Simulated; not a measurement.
**WNH+ (quartet): one geometry, many settings at a displaced geometry (v1)**

Aim: run WNH+ (quartet) at one geometry under a spread of methods and options, and see what each costs and gives.

Method: the settings change from run to run; program: unnamed code, Gaussian basis.

13 further runs of the same task are left out: 6 that didn't finish, 7 set aside as unsound or not needed.

## 1. What is computed

The geometry is a PBE0/def2-TZVP stationary point (not a proven minimum) with its atoms shifted at random (size 0.040 Å). No spin-orbit coupling is included. Elements past krypton take def2 core potentials.

3 atoms, charge 1, spin multiplicity 4.

Atoms are counted from 1 here; the program's logs count them from 0.

Bond lengths: W1–N2 1.692 Å, N2–H3 1.063 Å. Angles: W1–N2–H3 175.4°.

## 2. HF/def2-SVP

File in.yaml:

```yaml
crystal:
  periodic: [false, false, false]
  atoms:
    - {symbol: W, position_ang: [-0.015433, -0.009008, 1.481698]}
    - {symbol: N, position_ang: [-0.016266, -0.025151, -0.210475]}
    - {symbol: H, position_ang: [0.031698, 0.034159, -1.271223]}
basis:
  gaussian: {orbitals: def2-SVP}
total_charge: 1
magnetization: {spin_polarized: true, initial_magnetization: 3}
hamiltonian: {xc: hf}
scf: {lower_state_search: off}
output: {orbitals: {seedname: orbitals}}
```

Run with:

```sh
dft run in.yaml --threads 1 --pin off --events-out ev --progress --plain --max-ram 2393MiB
```

Output:

```text
Functional definition: HF
  name "HF"
  cite "Fock, Z. Phys. 61, 126 (1930) doi:10.1007/BF01340294"
  parent pbe
  exchange = exact_x
  correlation = 0
these checks for a lower state are left out or cut short: stability, starts, cluster_reference, orbital_swaps, neighbouring_geometries, increment
512 factors; integrals over basis functions are off by at most 9.7e-4 eV
mean field evaluation 1: about -3284.2974 eV, gradient 4.9e1 eV
mean field evaluation 2: about -3284.3056 eV, gradient 4.9e1 eV
mean field evaluation 4: about -3294.2719 eV, gradient 5.3e0 eV
mean field evaluation 8: about -3294.7397 eV, gradient 1.5e0 eV
mean field evaluation 16: about -3295.1142 eV, gradient 1.2e-4 eV
mean field -3295.11420466 eV, -121.0932135126 hartree, gradient 1.8e-6 eV, S^2 4.390011; 0 other end points of the search recorded, 0 dependent functions left out
reference -3295.11420466 eV, -121.0932135126 hartree; 12, 9 occupied and 39, 42 virtual orbitals, 512 factors
Total energy: -3295.11420466 eV, -121.0932135126 hartree
Checks for a lower state left out: stability, starts, cluster_reference, orbital_swaps, neighbouring_geometries, increment
```

It took 0.27 s on 1 thread of Intel Xeon 6975P-C, shared host.

From the report: ⟨S²⟩ of the determinant 4.390 (pure quartet: 3.75). The determinant is far from a pure spin state, so its energy mixes those of several spin states (harmless only where they are near-degenerate, as at dissociation).

## 3. BCCD(T) on ROHF/def2-SVP

in.yaml, as its differences from that of step 2:

```diff
@@ -9,5 +9,4 @@
 total_charge: 1
-magnetization: {spin_polarized: true, initial_magnetization: 3}
-hamiltonian: {xc: hf}
-scf: {lower_state_search: off}
-output: {orbitals: {seedname: orbitals}}
+magnetization: {spin_polarized: false, initial_magnetization: 3}
+correlation: {method: bccd_t, electrons: outside_noble_gas}
+scf: {omitted_lower_state_checks: [cluster_reference]}
```

Same command.

Output, shortened:

```text
Functional definition: HF
  name "HF"
  cite "Fock, Z. Phys. 61, 126 (1930) doi:10.1007/BF01340294"
  parent pbe
[...]
512 factors; integrals over basis functions are off by at most 9.7e-4 eV
[...]
mean field -3294.35543681 eV, -121.0653293083 hartree, gradient 2.7e-6 eV, S^2 3.750000; 4 other end points of the search recorded, 0 dependent functions left out
5 core orbitals not correlated: weight in the atoms' cores, before any rotation towards them, 0.987 or more for the frozen orbitals, at most 0.007 for the correlated occupied ones
reference -3294.35543681 eV, -121.0653293083 hartree; 7, 4 occupied and 39, 42 virtual orbitals, 512 factors
second order -8.25786215 eV of doubles, -0.03938745 eV of singles
cycle   1  -7.19271619 eV  change     1.1e0 eV  update   1.8e-1
[...]
cycle  16  -8.04772153 eV  change    7.0e-6 eV  update   3.5e-6
perturbative correction -0.52798859 eV, -0.0194032229 hartree
Total energy: -3302.93114693 eV, -121.3804808425 hartree
Checks for a lower state left out: cluster_reference
```

Run time: 1.8 s. Hardware: 1 thread of Intel Xeon 6975P-C, shared host.

From the report: correlation -8.5757 eV; largest double amplitude 0.07.

## 4. CCSD/def2-SVP

in.yaml, as its differences from that of step 3:

```diff
@@ -7,6 +7,8 @@
 basis:
-  gaussian: {orbitals: def2-SVP}
+  gaussian: {orbitals: def2-SVP, point_charges: [{charge: 0.50, position_ang: [4.195, -0.494, 0.250]}]}
 total_charge: 1
 magnetization: {spin_polarized: false, initial_magnetization: 3}
-correlation: {method: bccd_t, electrons: outside_noble_gas}
+hamiltonian: {xc: {name: PBE0}}
+correlation: {method: ccsd, electrons: outside_noble_gas}
 scf: {omitted_lower_state_checks: [cluster_reference]}
+output: {forces: true}
```

Same command.

Output, shortened:

```text
Functional definition: PBE0
  name "PBE0"
  cite "Adamo & Barone, J. Chem. Phys. 110, 6158 (1999) doi:10.1063/1.478522"
  cite "Perdew, Burke & Ernzerhof, Phys. Rev. Lett. 77, 3865 (1996) doi:10.1103/PhysRevLett.77.3865"
  parent pbe
[...]
512 factors; integrals over basis functions are off by at most 9.7e-4 eV
[...]
mean field -3317.24816570 eV, -121.9066215778 hartree, gradient 2.0e-6 eV, S^2 3.750000; 0 other end points of the search recorded, 0 dependent functions left out
5 core orbitals not correlated: weight in the atoms' cores, before any rotation towards them, 0.986 or more for the frozen orbitals, at most 0.008 for the correlated occupied ones
reference -3292.49471252 eV, -120.9969489520 hartree; 7, 4 occupied and 39, 42 virtual orbitals, 512 factors
second order -8.97632624 eV of doubles, -0.34902688 eV of singles
cycle   1  -7.37918824 eV  change     1.9e0 eV  update   2.2e-1
[...]
cycle  16  -8.35816073 eV  change   -1.5e-7 eV  update   6.8e-7
[...]
Total energy: -3300.85287325 eV, -121.3041056937 hartree
Atom 0 at    -0.015433    -0.009008     1.481698 Å, force    -0.393175    -0.013706     0.662150 eV/Å
Atom 1 at    -0.016266    -0.025151    -0.210475 Å, force     0.383798     0.209051    -2.021700 eV/Å
Atom 2 at     0.031698     0.034159    -1.271223 Å, force    -0.257794    -0.162314     1.439920 eV/Å
Dipole moment:    -0.110466     0.043464     0.189773 e Å
Checks for a lower state left out: cluster_reference
```

Wall time 4.4 s (1 thread of Intel Xeon 6975P-C, shared host).

From the report: correlation -8.3582 eV; T1 0.032; largest double amplitude 0.07. The orbitals are Kohn-Sham ones, so correlation energy and T1 don't compare with those on Hartree-Fock orbitals.

## 5. CCSD(T) on UHF/def2-SVP

File in.yaml:

```yaml
crystal:
  periodic: [false, false, false]
  atoms:
    - {symbol: W, position_ang: [-0.015433, -0.009008, 1.481698]}
    - {symbol: N, position_ang: [-0.016266, -0.025151, -0.210475]}
    - {symbol: H, position_ang: [0.031698, 0.034159, -1.271223]}
basis:
  gaussian: {orbitals: def2-SVP}
total_charge: 1
magnetization: {spin_polarized: true, initial_magnetization: 3}
hamiltonian: {pseudopotentials: {relativity: scalar}}
correlation: {method: ccsd_t, electrons: outside_noble_gas}
```

The command is unchanged.

Output, shortened:

```text
Functional definition: HF
  name "HF"
  cite "Fock, Z. Phys. 61, 126 (1930) doi:10.1007/BF01340294"
  parent pbe
[...]
512 factors; integrals over basis functions are off by at most 9.7e-4 eV
[...]
mean field -3295.86121761 eV, -121.1206657320 hartree, gradient 1.3e-6 eV, S^2 4.392177; 11 other end points of the search recorded, 0 dependent functions left out
determinant -3295.86121761 eV, -121.1206657320 hartree, with singles and doubles -3303.30665504 eV, -121.3942805109 hartree
determinant -3293.41980742 eV, -121.0309455624 hartree, with singles and doubles -3300.68296210 eV, -121.2978615740 hartree
determinant -3293.40825406 eV, -121.0305209844 hartree, with singles and doubles -3300.66944118 eV, -121.2973646893 hartree
5 core orbitals not correlated: weight in the atoms' cores, before any rotation towards them, 0.981 or more for the frozen orbitals, at most 0.012 for the correlated occupied ones
reference -3295.86121761 eV, -121.1206657320 hartree; 7, 4 occupied and 39, 42 virtual orbitals, 512 factors
second order -6.68540833 eV of doubles, -0.00000000 eV of singles
cycle   1  -7.45073278 eV  change   -5.3e-3 eV  update   3.9e-3
[...]
cycle  11  -7.45949851 eV  change   -4.4e-6 eV  update   1.4e-6
perturbative correction -0.35676816 eV, -0.0131109881 hartree
Total energy: -3303.67748428 eV, -121.4079082343 hartree
Relativity: scalar
```

It took 3.7 s on 1 thread of Intel Xeon 6975P-C, shared host.

From the report: ⟨S²⟩ of the determinant 4.392 (pure quartet: 3.75); correlation -7.8163 eV; T1 0.071; largest double amplitude 0.08. The determinant is far from a pure spin state, so its energy mixes those of several spin states (harmless only where they are near-degenerate, as at dissociation).

## 6. CCSD/def2-SVP

in.yaml, as its differences from that of step 5:

```diff
@@ -10,3 +10,3 @@
 magnetization: {spin_polarized: true, initial_magnetization: 3}
-hamiltonian: {pseudopotentials: {relativity: scalar}}
-correlation: {method: ccsd_t, electrons: outside_noble_gas}
+hamiltonian: {xc: {name: B3LYP}}
+correlation: {method: ccsd, electrons: valence}
```

The command is unchanged.

Output, shortened:

```text
Functional definition: B3LYP
  name "B3LYP"
  cite "Stephens, Devlin, Chabalowski & Frisch, J. Phys. Chem. 98, 11623 (1994) doi:10.1021/j100096a001"
  cite "Becke, Phys. Rev. A 38, 3098 (1988) doi:10.1103/PhysRevA.38.3098"
  cite "Lee, Yang & Parr, Phys. Rev. B 37, 785 (1988) doi:10.1103/PhysRevB.37.785"
  cite "Vosko, Wilk & Nusair, Can. J. Phys. 58, 1200 (1980) doi:10.1139/p80-159"
[...]
512 factors; integrals over basis functions are off by at most 9.7e-4 eV
[...]
mean field -3321.41733923 eV, -122.0598358791 hartree, gradient 1.9e-6 eV, S^2 3.800645; 0 other end points of the search recorded, 0 dependent functions left out
1 core orbitals not correlated: weight in the atoms' cores, before any rotation towards them, 1.000 or more for the frozen orbitals, at most 0.000 for the correlated occupied ones
reference -3294.18875405 eV, -121.0592038299 hartree; 11, 8 occupied and 39, 42 virtual orbitals, 512 factors
second order -12.46187523 eV of doubles, -0.47300521 eV of singles
cycle   1  -10.46142229 eV  change     2.4e0 eV  update   2.2e-1
[...]
cycle  12  -11.50952509 eV  change   -2.3e-5 eV  update   1.8e-5
Total energy: -3305.69827913 eV, -121.4821710754 hartree
```

Wall time 2.2 s (1 thread of Intel Xeon 6975P-C, shared host).

From the report: ⟨S²⟩ of the determinant 3.801 (pure quartet: 3.75); correlation -11.5095 eV; T1 0.008; largest double amplitude 0.06. The orbitals are Kohn-Sham ones, so correlation energy and T1 don't compare with those on Hartree-Fock orbitals.

## 7. CCSD on ROHF/def2-SVPD

File in.yaml:

```yaml
crystal:
  periodic: [false, false, false]
  atoms:
    - {symbol: W, position_ang: [-0.015433, -0.009008, 1.481698]}
    - {symbol: N, position_ang: [-0.016266, -0.025151, -0.210475]}
    - {symbol: H, position_ang: [0.031698, 0.034159, -1.271223]}
basis:
  gaussian: {orbitals: def2-SVPD}
total_charge: 1
magnetization: {spin_polarized: false, initial_magnetization: 3}
correlation: {method: ccsd, electrons: outside_noble_gas}
output: {forces: true}
```

Launched as before.

Output, shortened:

```text
Functional definition: HF
  name "HF"
  cite "Fock, Z. Phys. 61, 126 (1930) doi:10.1007/BF01340294"
  parent pbe
[...]
593 factors; integrals over basis functions are off by at most 1.3e-3 eV
[...]
mean field -3294.43399804 eV, -121.0682163806 hartree, gradient 8.4e-6 eV, S^2 3.750000; 10 other end points of the search recorded, 0 dependent functions left out
[...]
determinant -3294.43399804 eV, -121.0682163806 hartree, with singles and doubles -3302.77261693 eV, -121.3746549727 hartree
determinant -3292.38769448 eV, -120.9930161117 hartree, with singles and doubles -3300.35966640 eV, -121.2859806761 hartree
determinant -3292.38354610 eV, -120.9928636614 hartree, with singles and doubles -3300.37326919 eV, -121.2864805694 hartree
determinant -3292.37588355 eV, -120.9925820680 hartree, with singles and doubles -3300.34685035 eV, -121.2855096949 hartree
[...]
unrestricted determinant -3295.17735600 eV, -121.0955342815 hartree, S^2 4.3792
5 core orbitals not correlated: weight in the atoms' cores, before any rotation towards them, 0.987 or more for the frozen orbitals, at most 0.007 for the correlated occupied ones
reference -3294.43399804 eV, -121.0682163806 hartree; 7, 4 occupied and 51, 54 virtual orbitals, 593 factors
second order -8.48311098 eV of doubles, -0.04003230 eV of singles
cycle   1  -8.30301998 eV  change   -1.7e-1 eV  update   2.0e-2
[...]
cycle  14  -8.32143877 eV  change    6.2e-7 eV  update   4.1e-7
[...]
Total energy: -3302.75543682 eV, -121.3740236149 hartree
Atom 0 at    -0.015433    -0.009008     1.481698 Å, force    -0.038811    -0.047664     0.895481 eV/Å
Atom 1 at    -0.016266    -0.025151    -0.210475 Å, force     0.171746     0.224279    -2.450643 eV/Å
Atom 2 at     0.031698     0.034159    -1.271223 Å, force    -0.132935    -0.176615     1.555162 eV/Å
Dipole moment:     0.017523     0.026830     0.196636 e Å
```

Run time: 11 s. Hardware: 1 thread of Intel Xeon 6975P-C, shared host; peak memory 0.28 GiB.

From the report: correlation -8.3214 eV; T1 0.044; largest double amplitude 0.06.

## 8. CISD/def2-SVP

in.yaml, as its differences from that of step 7:

```diff
@@ -7,6 +7,7 @@
 basis:
-  gaussian: {orbitals: def2-SVPD}
+  gaussian: {orbitals: def2-SVP}
 total_charge: 1
 magnetization: {spin_polarized: false, initial_magnetization: 3}
-correlation: {method: ccsd, electrons: outside_noble_gas}
+correlation: {active_space: {ras: {orbitals: [4, 3, 39], electrons: 11, max_holes: 2, max_particles: 2}, fixed_orbitals: true}}
+accuracy: high
 output: {forces: true}
```

The command is unchanged.

Output, shortened:

```text
Functional definition: HF
  name "HF"
  cite "Fock, Z. Phys. 61, 126 (1930) doi:10.1007/BF01340294"
  parent pbe
[...]
1032 factors; integrals over basis functions are off by at most 3.0e-9 eV
[...]
mean field -3294.35553093 eV, -121.0653327673 hartree, gradient 1.9e-8 eV, S^2 3.750000; 4 other end points of the search recorded, 0 dependent functions left out
reference -3294.35553093 eV, -121.0653327673 hartree; 12, 9 occupied and 39, 42 virtual orbitals, 1032 factors
state -3301.75137943 eV, -121.3371251864 hartree
[...]
Total energy: -3301.75137943 eV, -121.3371251864 hartree
Atom 0 at    -0.015433    -0.009008     1.481698 Å, force    -0.041354    -0.061503    -0.258901 eV/Å
Atom 1 at    -0.016266    -0.025151    -0.210475 Å, force     0.184395     0.251232    -1.450078 eV/Å
Atom 2 at     0.031698     0.034159    -1.271223 Å, force    -0.143042    -0.189729     1.708979 eV/Å
Dipole moment:     0.019373     0.029769     0.229535 e Å
```

Wall time 25 s (1 thread of Intel Xeon 6975P-C, shared host); peak memory 0.28 GiB.

From the report: 163,232 determinants.

## 9. All runs side by side

```csv
level,correlated,functions,energy (eV),time
HF/def2-SVP,,51,-3295.1142,0.27 s
BCCD(T) on ROHF/def2-SVP,outside noble gas,51,-3302.9311,1.8 s
"CCSD/def2-SVP (beside a point charge, on PBE0 orbitals)",outside noble gas,51,-3300.8529,4.4 s
CCSD(T) on UHF/def2-SVP (relativity set),outside noble gas,51,-3303.6775,3.7 s
CCSD/def2-SVP (on B3LYP orbitals),valence,51,-3305.6983,2.2 s
CCSD on ROHF/def2-SVPD,outside noble gas,63,-3302.7554,11 s
CISD/def2-SVP,outside noble gas,51,-3301.7514,25 s
```

## 10. Summary of results

```
quantity                value
    runs                    7
quickest  HF/def2-SVP, 0.27 s
 slowest  CISD/def2-SVP, 25 s
```

What this shows: Total energies in different bases, with other cores or another treatment of relativity can't be set against each other. CISD/def2-SVP took 93 times as long as HF/def2-SVP; the jobs differ in more than the method.
